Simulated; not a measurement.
**KMgH3: a line through a two-coordinate scan**

One line of a two-coordinate grid on KMgH₃ (Pm-3m, No. 221; 5 atoms in the cell): amplitude of mode 4 (181 cm⁻¹) is varied, at equal normal strain along x, y and z = 1.67 %.

Program: an electronic-structure code. Level of theory: DFT PBE, scalar-relativistic, plane waves, PAW. These are calculated values, not measurements.

7 further runs of the same task are left out: 1 that didn't finish, 6 set aside as unsound or not needed.

## 1. Starting point

It takes space group Pm-3m (No. 221, cubic). The conventional cell has a = 4.025 Å, b = 4.025 Å, c = 4.025 Å, α = 90.00°, β = 90.00°, γ = 90.00°. K (site symmetry m-3m) has 12 H at 2.85 Å as nearest neighbours. Mg (site symmetry m-3m) has 6 H at 2.01 Å as nearest neighbours. Around H (site symmetry 4/mmm) lie 2 Mg at 2.01 Å and 4 K at 2.85 Å.

As a file:

```cif
data_structure
_symmetry_space_group_name_H-M 'Pm-3m'
_symmetry_Int_Tables_number 221
_cell_length_a 4.0250
_cell_length_b 4.0250
_cell_length_c 4.0250
_cell_angle_alpha 90.000
_cell_angle_beta 90.000
_cell_angle_gamma 90.000
_cell_volume 65.21
loop_
_atom_site_label
_atom_site_type_symbol
_atom_site_symmetry_multiplicity
_atom_site_Wyckoff_symbol
_atom_site_fract_x
_atom_site_fract_y
_atom_site_fract_z
_atom_site_occupancy
K1 K 1 a 0.00000 0.00000 0.00000 1
Mg1 Mg 1 b 0.50000 0.50000 0.50000 1
H1 H 3 c 0.00000 0.50000 0.50000 1
```

It is the result of an earlier relaxation at this level (volume 13.04 Å³/atom; gap on the mesh: 2.45 eV).

## 2. Plan of the line

The energy is mapped over a normal mode and a strain (zone-centre modes of the cell shown) (x along [1 0 0], y along [0 1 0], z along [0 0 1] of the conventional cell).

The axes are (1) amplitude of mode 4 (181 cm⁻¹), largest displacement in the unstrained cell: 9 values from −0.170 Å; (2) equal normal strain along x, y and z: 7 values from −2.50 %.

Nothing else is relaxed (the pattern is fixed in fractional coordinates). Energies count from the relaxed high-symmetry cell. Points are written as (first, second).

The modes come from a phonon run on the reference cell, made beforehand.

The patterns, per unit of each coordinate (Å):

| atom | x1 | y1 | z1 |
| --- | --- | --- | --- |
| K1 | -0.671 | 0.000 | 0.000 |
| Mg2 | 1.000 | 0.000 | 0.000 |
| H3 | 0.676 | 0.000 | 0.000 |
| H4 | 0.623 | 0.000 | 0.000 |
| H5 | 0.623 | 0.000 | 0.000 |

## 3. The run at (−0.170 Å, 1.67 %)

input.yaml

```yaml
crystal:
  lattice:
    - [4.0922175, 0.0, 0.0]
    - [0.0, 4.0922175, 0.0]
    - [0.0, 0.0, 4.0922175]
  atoms:
    - { symbol: K, position: [0.0283475959, 0.0, 0.0] }
    - { symbol: Mg, position: [0.4577639752, 0.5, 0.5] }
    - { symbol: H, position: [-0.028538934, 0.5, 0.5] }
    - { symbol: H, position: [0.4736959432, 0.0, 0.5] }
    - { symbol: H, position: [0.4736959432, 0.5, 0.0] }
basis:
  ecutwfc: 520.0
kpoints:
  mp_grid: { grid: [8, 8, 8] }
hamiltonian:
  xc: pbe
  pseudopotentials: { kind: paw }
scf:
  occupations: { method: gaussian, width: 0.05 }
output:
  forces: true
  stress: true
  eigenvalues: true
```

Started as:

```sh
$ dft run input.yaml --threads 1 --pin off --max-ram 2048MiB --backend cpu --events-out ev --progress --plain --runs-dir out
```

The program printed, cut to the lines that bear on the results:

```text
Warning: RAYON_NUM_THREADS=1 ignored (pool sized by the plan → 1); use --threads N
[...]
Pseudopotentials: kind: paw
Pseudopotential: K, paw, valence charge 9, recommended cutoff 420 eV (normal), K.paw
Pseudopotential: Mg, paw, valence charge 10, recommended cutoff 420 eV (normal), Mg.paw
Pseudopotential: H, paw, valence charge 1, recommended cutoff 420 eV (normal), H.paw
Functional definition: PBE
[...]
Crystal: 5 atoms, lattice volume = 68.529 Å³
Basis set: ecut = 520 eV, 1839 PW (Γ), exchange–correlation on 64×64×64 points (8 copies of the dense FFT grid, shifted against one another)
Bands: 16, of which v1, the nominal top of the filled ones, is band 11 counted from 1 (10 counted from 0)
Symmetry: 8 space group operations
Space group: P4mm (ITA 99), of the structure as read, at distance tolerance 4.1e-5 Å
k-points: 75 of 512 (time reversal used)
[...]
SCF iter   1: F=—  HF=-3510.424762 eV  |F-HF|=—  |Δ(HF+E_count)|=         —  Δρ=5.30e-4  dr2=1.59e-4  ethr=1.77e-3  ⟨swp⟩=5.8  Hψ=6655  notcnv=0
[...]
SCF iter   6: F=-3510.423910 eV  HF=-3510.423910 eV  |F-HF|=1.59e-9  |Δ(HF+E_count)|=   2.71e-8  Δρ=2.12e-6  dr2=1.80e-9  ethr=2.96e-10  ⟨swp⟩=2.7  Hψ=4261  notcnv=0
[...]
SCF converged after 6 iterations
Free energy (F): -3510.423910 eV
[...]
E sigma→0 (E₀):  -3510.423910 eV
Fermi energy:    3.806943 eV
[...]
--- Forces (eV/Å), atoms counted from 1 ---
  atom   1  K     -0.47143834    -0.00000000     0.00000000
  atom   2  Mg     0.43847898     0.00000000     0.00000000
  atom   3  H      0.03948228     0.00000000     0.00000000
  atom   4  H     -0.00325591    -0.00000000     0.00000000
  atom   5  H     -0.00325591     0.00000000     0.00000000
[...]
--- Stress (GPa, compression-positive) ---
       -1.256162       0.000000       0.000000
        0.000000      -1.193257       0.000000
        0.000000       0.000000      -1.193257
  P = ⅓ Tr σ = -1.2142 GPa (-12.142 kbar)
--- Band table (eV; the first three rows and the last of 75) ---
  k-point 0: bands = ["-71.6809", "-38.4343", "-38.4343", "-38.4319", "-26.2830", "-9.7489", "-9.7486", "-9.7486", "-2.5472", "2.2553", "2.3175", "8.1944", "8.3819", "8.3819", "10.8050"]
[...]
```

It took 16 s on 1 thread of Arm Neoverse N1, shared host; peak memory 0.4 GiB.

Energy on the map's scale: 85 meV.

## 4. The run at (−0.128 Å, 1.67 %)

input.yaml

```yaml
crystal:
  lattice:
    - [4.0922175, 0.0, 0.0]
    - [0.0, 4.0922175, 0.0]
    - [0.0, 0.0, 4.0922175]
  atoms:
    - { symbol: K, position: [0.0212606969, 0.0, 0.0] }
    - { symbol: Mg, position: [0.4683229814, 0.5, 0.5] }
    - { symbol: H, position: [-0.0214042005, 0.5, 0.5] }
    - { symbol: H, position: [0.4802719574, 0.0, 0.5] }
    - { symbol: H, position: [0.4802719574, 0.5, 0.0] }
basis:
  ecutwfc: 520.0
kpoints:
  mp_grid: { grid: [8, 8, 8] }
hamiltonian:
  xc: pbe
  pseudopotentials: { kind: paw }
scf:
  occupations: { method: gaussian, width: 0.05 }
output:
  forces: true
  stress: true
  eigenvalues: true
```

Started as:

```sh
$ dft run input.yaml --threads 1 --pin off --max-ram 2048MiB --backend cpu --events-out ev --progress --plain --runs-dir out
```

The program printed, cut to the lines that bear on the results:

```text
Warning: RAYON_NUM_THREADS=1 ignored (pool sized by the plan → 1); use --threads N
[...]
[... 5 set-up lines as earlier in the session ...]
[...]
Crystal: 5 atoms, lattice volume = 68.529 Å³
Basis set: ecut = 520 eV, 1839 PW (Γ), exchange–correlation on 64×64×64 points (8 copies of the dense FFT grid, shifted against one another)
Bands: 16, of which v1, the nominal top of the filled ones, is band 11 counted from 1 (10 counted from 0)
[... 2 set-up lines as earlier in the session ...]
k-points: 75 of 512 (time reversal used)
[...]
SCF converged after 6 iterations
Free energy (F): -3510.453253 eV
[...]
E sigma→0 (E₀):  -3510.453253 eV
Fermi energy:    3.820341 eV
[...]
--- Forces (eV/Å), atoms counted from 1 ---
  atom   1  K     -0.35166850    -0.00000000     0.00000000
  atom   2  Mg     0.32947997     0.00000000     0.00000000
  atom   3  H      0.03066699     0.00000000     0.00000000
  atom   4  H     -0.00423396    -0.00000000     0.00000000
  atom   5  H     -0.00423396     0.00000000     0.00000000
[...]
--- Stress (GPa, compression-positive) ---
       -1.407552       0.000000       0.000000
        0.000000      -1.376145       0.000000
        0.000000       0.000000      -1.376145
  P = ⅓ Tr σ = -1.3866 GPa (-13.866 kbar)
--- Band table (eV; the first three rows and the last of 75) ---
  k-point 0: bands = ["-71.6764", "-38.4294", "-38.4294", "-38.4281", "-26.2855", "-9.7490", "-9.7488", "-9.7488", "-2.5512", "2.2705", "2.3055", "8.2729", "8.3834", "8.3834", "10.7794"]
[...]
```

Run time: 16 s. Hardware: 1 thread of Arm Neoverse N1, shared host; peak memory 0.4 GiB.

Energy on the map's scale: 55 meV.

## 5. Point (−0.085 Å, 1.67 %)

input.yaml

```yaml
crystal:
  lattice:
    - [4.0922175, 0.0, 0.0]
    - [0.0, 4.0922175, 0.0]
    - [0.0, 0.0, 4.0922175]
  atoms:
    - { symbol: K, position: [0.0141737979, 0.0, 0.0] }
    - { symbol: Mg, position: [0.4788819876, 0.5, 0.5] }
    - { symbol: H, position: [-0.014269467, 0.5, 0.5] }
    - { symbol: H, position: [0.4868479716, 0.0, 0.5] }
    - { symbol: H, position: [0.4868479716, 0.5, 0.0] }
basis:
  ecutwfc: 520.0
kpoints:
  mp_grid: { grid: [8, 8, 8] }
hamiltonian:
  xc: pbe
  pseudopotentials: { kind: paw }
scf:
  occupations: { method: gaussian, width: 0.05 }
output:
  forces: true
  stress: true
  eigenvalues: true
```

Started as:

```sh
$ dft run input.yaml --threads 1 --pin off --max-ram 2048MiB --backend cpu --events-out ev --progress --plain --runs-dir out
```

The program printed, cut to the lines that bear on the results:

```text
Warning: RAYON_NUM_THREADS=1 ignored (pool sized by the plan → 1); use --threads N
[...]
[... 5 set-up lines as earlier in the session ...]
[...]
Crystal: 5 atoms, lattice volume = 68.529 Å³
Basis set: ecut = 520 eV, 1839 PW (Γ), exchange–correlation on 64×64×64 points (8 copies of the dense FFT grid, shifted against one another)
Bands: 16, of which v1, the nominal top of the filled ones, is band 11 counted from 1 (10 counted from 0)
[... 2 set-up lines as earlier in the session ...]
k-points: 75 of 512 (time reversal used)
[...]
SCF converged after 6 iterations
Free energy (F): -3510.474142 eV
[...]
E sigma→0 (E₀):  -3510.474142 eV
Fermi energy:    3.830103 eV
[...]
--- Forces (eV/Å), atoms counted from 1 ---
  atom   1  K     -0.23347981    -0.00000000     0.00000000
  atom   2  Mg     0.21994228     0.00000000     0.00000000
  atom   3  H      0.02093446     0.00000000     0.00000000
  atom   4  H     -0.00369411    -0.00000000     0.00000000
  atom   5  H     -0.00369411     0.00000000     0.00000000
[...]
--- Stress (GPa, compression-positive) ---
       -1.518462       0.000000       0.000000
        0.000000      -1.505787       0.000000
        0.000000       0.000000      -1.505787
  P = ⅓ Tr σ = -1.5100 GPa (-15.100 kbar)
--- Band table (eV; the first three rows and the last of 75) ---
  k-point 0: bands = ["-71.6733", "-38.4260", "-38.4260", "-38.4254", "-26.2873", "-9.7490", "-9.7489", "-9.7489", "-2.5541", "2.2814", "2.2970", "8.3337", "8.3846", "8.3846", "10.7614"]
[...]
```

Wall time 16 s (1 thread of Arm Neoverse N1, shared host); peak memory 0.4 GiB.

That is 34 meV from the zero.

## 6. Grid point (−0.043 Å, 1.67 %)

input.yaml

```yaml
crystal:
  lattice:
    - [4.0922175, 0.0, 0.0]
    - [0.0, 4.0922175, 0.0]
    - [0.0, 0.0, 4.0922175]
  atoms:
    - { symbol: K, position: [0.007086899, 0.0, 0.0] }
    - { symbol: Mg, position: [0.4894409938, 0.5, 0.5] }
    - { symbol: H, position: [-0.0071347335, 0.5, 0.5] }
    - { symbol: H, position: [0.4934239858, 0.0, 0.5] }
    - { symbol: H, position: [0.4934239858, 0.5, 0.0] }
basis:
  ecutwfc: 520.0
kpoints:
  mp_grid: { grid: [8, 8, 8] }
hamiltonian:
  xc: pbe
  pseudopotentials: { kind: paw }
scf:
  occupations: { method: gaussian, width: 0.05 }
output:
  forces: true
  stress: true
  eigenvalues: true
```

Started as:

```sh
$ dft run input.yaml --threads 1 --pin off --max-ram 2048MiB --backend cpu --events-out ev --progress --plain --runs-dir out
```

The program printed, cut to the lines that bear on the results:

```text
Warning: RAYON_NUM_THREADS=1 ignored (pool sized by the plan → 1); use --threads N
[...]
[... 5 set-up lines as earlier in the session ...]
[...]
Crystal: 5 atoms, lattice volume = 68.529 Å³
Basis set: ecut = 520 eV, 1839 PW (Γ), exchange–correlation on 64×64×64 points (8 copies of the dense FFT grid, shifted against one another)
Bands: 16, of which v1, the nominal top of the filled ones, is band 11 counted from 1 (10 counted from 0)
[... 2 set-up lines as earlier in the session ...]
k-points: 75 of 512 (time reversal used)
[...]
SCF converged after 6 iterations
Free energy (F): -3510.486647 eV
[...]
E sigma→0 (E₀):  -3510.486647 eV
Fermi energy:    3.836140 eV
[...]
--- Forces (eV/Å), atoms counted from 1 ---
  atom   1  K     -0.11643439    -0.00000000     0.00000000
  atom   2  Mg     0.11005492     0.00000000     0.00000000
  atom   3  H      0.01061393     0.00000000     0.00000000
  atom   4  H     -0.00211367    -0.00000000     0.00000000
  atom   5  H     -0.00211367     0.00000000     0.00000000
[...]
--- Stress (GPa, compression-positive) ---
       -1.586091       0.000000       0.000000
        0.000000      -1.583120       0.000000
        0.000000       0.000000      -1.583120
  P = ⅓ Tr σ = -1.5841 GPa (-15.841 kbar)
--- Band table (eV; the first three rows and the last of 75) ---
  k-point 0: bands = ["-71.6713", "-38.4239", "-38.4239", "-38.4238", "-26.2884", "-9.7490", "-9.7490", "-9.7490", "-2.5558", "2.2879", "2.2918", "8.3724", "8.3855", "8.3855", "10.7506"]
[...]
```

Run time: 15 s. Hardware: 1 thread of Arm Neoverse N1, shared host; peak memory 0.4 GiB.

Energy on the map's scale: 22 meV.

## 7. Point (0.000 Å, 1.67 %)

input.yaml

```yaml
crystal:
  lattice:
    - [4.0922175, 0.0, 0.0]
    - [0.0, 4.0922175, 0.0]
    - [0.0, 0.0, 4.0922175]
  atoms:
    - { symbol: K, position: [0.0, 0.0, 0.0] }
    - { symbol: Mg, position: [0.5, 0.5, 0.5] }
    - { symbol: H, position: [0.0, 0.5, 0.5] }
    - { symbol: H, position: [0.5, 0.0, 0.5] }
    - { symbol: H, position: [0.5, 0.5, 0.0] }
basis:
  ecutwfc: 520.0
kpoints:
  mp_grid: { grid: [8, 8, 8] }
hamiltonian:
  xc: pbe
  pseudopotentials: { kind: paw }
scf:
  occupations: { method: gaussian, width: 0.05 }
output:
  forces: true
  stress: true
  eigenvalues: true
```

Started as:

```sh
$ dft run input.yaml --threads 1 --pin off --max-ram 2048MiB --backend cpu --events-out ev --progress --plain --runs-dir out
```

The program printed, cut to the lines that bear on the results:

```text
Warning: RAYON_NUM_THREADS=1 ignored (pool sized by the plan → 1); use --threads N
[...]
[... 5 set-up lines as earlier in the session ...]
[...]
Crystal: 5 atoms, lattice volume = 68.529 Å³
Basis set: ecut = 520 eV, 1839 PW (Γ), exchange–correlation on 64×64×64 points (8 copies of the dense FFT grid, shifted against one another)
Bands: 16, of which v1, the nominal top of the filled ones, is band 11 counted from 1 (10 counted from 0)
Symmetry: 48 space group operations
Space group: Pm-3m (ITA 221), of the structure as read, at distance tolerance 4.1e-5 Å
k-points: 35 of 512
[...]
SCF converged after 6 iterations
Free energy (F): -3510.490810 eV
[...]
E sigma→0 (E₀):  -3510.490810 eV
Fermi energy:    3.838259 eV
[...]
--- Forces (eV/Å), atoms counted from 1 ---
  atom   1  K     -0.00000000    -0.00000000     0.00000000
  atom   2  Mg     0.00000000     0.00000000     0.00000000
  atom   3  H      0.00000000     0.00000000    -0.00000000
  atom   4  H     -0.00000000    -0.00000000     0.00000000
  atom   5  H      0.00000000     0.00000000     0.00000000
[...]
--- Stress (GPa, compression-positive) ---
       -1.608821       0.000000       0.000000
        0.000000      -1.608821      -0.000000
        0.000000      -0.000000      -1.608821
  P = ⅓ Tr σ = -1.6088 GPa (-16.088 kbar)
--- Band table (eV; the first three rows and the last of 35) ---
  k-point 0: bands = ["-71.6706", "-38.4232", "-38.4232", "-38.4232", "-26.2888", "-9.7491", "-9.7491", "-9.7491", "-2.5564", "2.2901", "2.2901", "8.3858", "8.3858", "8.3858", "10.7470"]
[...]
```

Wall time 5 s (1 thread of Arm Neoverse N1, shared host); peak memory 0.33 GiB.

On the map this point reads 18 meV.

## 8. The line in numbers

```
amplitude of mode 4 (181 cm⁻¹), largest displacement in the unstrained cell (Å)  step  energy (meV)  slope (meV per Å)  pressure (GPa)  band gap on the k-mesh (eV)  largest force on an atom (eV/Å)
                                                                         −0.170     3            85               −790           −1.21                        2.283                             0.47
                                                                         −0.128     4            55               −591           −1.39                        2.285                             0.35
                                                                         −0.085     5            34               −393           −1.51                        2.287                             0.23
                                                                         −0.043     6            22               −196           −1.58                        2.287                             0.12
                                                                          0.000     7            18                  0           −1.61                        2.288                             0.00
                                                                          0.043     –            22                196           −1.58                        2.287                             0.12
                                                                          0.085     –            34                393           −1.51                        2.287                             0.23
                                                                          0.128     –            55                591           −1.39                        2.285                             0.35
                                                                          0.170     –            85                790           −1.21                        2.283                             0.47
```

Energies count from the relaxed high-symmetry cell. Rows without a step come from runs not printed here or follow by symmetry. Slopes come from the forces (and the stress, where the cell changes), not from differences of energies.

**Reading.** Along the line the energy is lowest at 0.000 Å, 18 meV from the zero. A fit to energies and slopes at the lowest point and its two neighbours puts the minimum at 0.0000 Å, with a curvature of about 4600 meV per Å². The highest point computed, at −0.170 Å, lies 67 meV above the lowest. This is one cut through a surface in two coordinates; the map's lowest point lies off it. With the other coordinates free, the energies away from the reference would be the same or lower.

The gaps are Kohn-Sham values of a semilocal functional, not quasiparticle or optical gaps. Such gaps usually fall short of the measured ones.
